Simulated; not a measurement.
**BeTeS: one candidate of a structure search**

Where does this trial cell of BeTeS go when cell and atoms are let free?

Program: an electronic-structure code. Level of theory: DFT PBE, scalar-relativistic, plane waves, PAW. These are calculated values, not measurements.

**1. Starting point**

Symmetry: P4/nmm, No. 129, tetragonal system. The conventional cell has a = 4.244 Å, b = 4.244 Å, c = 6.663 Å, α = 90.00°, β = 90.00°, γ = 90.00°. Around Be (site symmetry -4m2) lie 4 S at 2.71 Å and 4 Te at 3.00 Å and 4 Be at 3.00 Å. Around Te (site symmetry 4mm) lie 5 S at 2.85 to 3.03 Å and 4 Be at 3.00 Å. Around S (site symmetry 4mm) lie 4 Be at 2.71 Å and 5 Te at 2.85 to 3.03 Å.

Structure file:

```
Be Te S
1.0
     4.24381    0.00000    0.00000
     0.00000    4.24381    0.00000
     0.00000    0.00000    6.66307
Be Te S
2 2 2
Direct
  0.50000 0.50000 0.00000
  0.00000 0.00000 0.00000
  0.00000 0.50000 0.31830
  0.50000 0.00000 0.68170
  0.00000 0.50000 0.74646
  0.50000 0.00000 0.25354
```

Recipe of the guess: species swapped into a database cell of MgCuAs (P4/nmm, No. 129), with Te on the Mg sites, Be on the Cu sites and S on the As sites. Its size is a rough estimate.

**2. Probe: one point on a coarse mesh**

The input, input.yaml:

```yaml
crystal:
  lattice:
    - [4.24380531, 0.0, 0.0]
    - [0.0, 4.24380531, 0.0]
    - [0.0, 0.0, 6.66306611]
  atoms:
    - { symbol: Be, position: [0.5, 0.5, 0.0] }
    - { symbol: Be, position: [0.0, 0.0, 0.0] }
    - { symbol: Te, position: [0.0, 0.5, 0.31829974] }
    - { symbol: Te, position: [0.5, 0.0, 0.68170026] }
    - { symbol: S, position: [0.0, 0.5, 0.74646056] }
    - { symbol: S, position: [0.5, 0.0, 0.25353944] }
basis:
  ecutwfc: 420
kpoints:
  mp_grid: { grid: [4, 4, 4] }
hamiltonian:
  xc: pbe
scf:
  occupations: { method: gaussian, width: 0.1 }
  lower_state_search: "off"
output:
  forces: true
  stress: true
  eigenvalues: true
```

Launch:

```bash
dft run input.yaml --threads 1 --pin off --max-ram 2560MiB --backend cpu --events-out ev --progress --plain --runs-dir out
```

Standard output (excerpt; [...] marks lines left out):

```text
Warning: RAYON_NUM_THREADS=1 ignored (pool sized by the plan → 1); use --threads N
[...]
Pseudopotentials: kind: paw
Pseudopotential: Be, paw, valence charge 2, recommended cutoff 420 eV (normal), Be.paw
Pseudopotential: Te, paw, valence charge 16, recommended cutoff 420 eV (normal), Te.paw
Pseudopotential: S, paw, valence charge 6, recommended cutoff 420 eV (normal), S.paw
Functional definition: PBE
[...]
Crystal: 6 atoms, lattice volume = 120.001 Å³
Basis set: ecut = 420 eV, 2303 PW (Γ), exchange–correlation on 60×60×90 points (8 copies of the dense FFT grid, shifted against one another)
Bands: 30, of which v1, the nominal top of the filled ones, is band 24 counted from 1 (23 counted from 0)
Symmetry: 16 space group operations
[...]
SCF converged after 7 iterations
Free energy (F): -15945.275159 eV
[...]
E sigma→0 (E₀):  -15945.258137 eV
Entropy (-TS):   -0.034042 eV (-5.674 meV/atom)
Fermi energy:    8.862118 eV
[...]
--- Forces (eV/Å), atoms counted from 1 ---
  atom   1  Be     0.00000000     0.00000000     0.00000000
  atom   2  Be     0.00000000     0.00000000     0.00000000
  atom   3  Te     0.00000000     0.00000000    -1.41921666
  atom   4  Te     0.00000000     0.00000000     1.41921666
  atom   5  S      0.00000000     0.00000000     2.00118593
  atom   6  S      0.00000000     0.00000000    -2.00118593
[...]
--- Stress (GPa, compression-positive) ---
       -2.700381       0.000000       0.000000
        0.000000      -2.700381       0.000000
        0.000000       0.000000      -3.044942
  P = ⅓ Tr σ = -2.8152 GPa (-28.152 kbar)
--- Band table (eV; the first three rows and the last of 18) ---
[...]
```

It took 4 s on 1 thread of Arm Neoverse V1, shared host; peak memory 0.37 GiB.

The probe gives pressure -2.8 GPa, largest force 2.00 eV/Å, gap on this mesh none (metal). A guess like this is first relaxed loosely on the coarse mesh.

(Continued in part 2 of 4.)
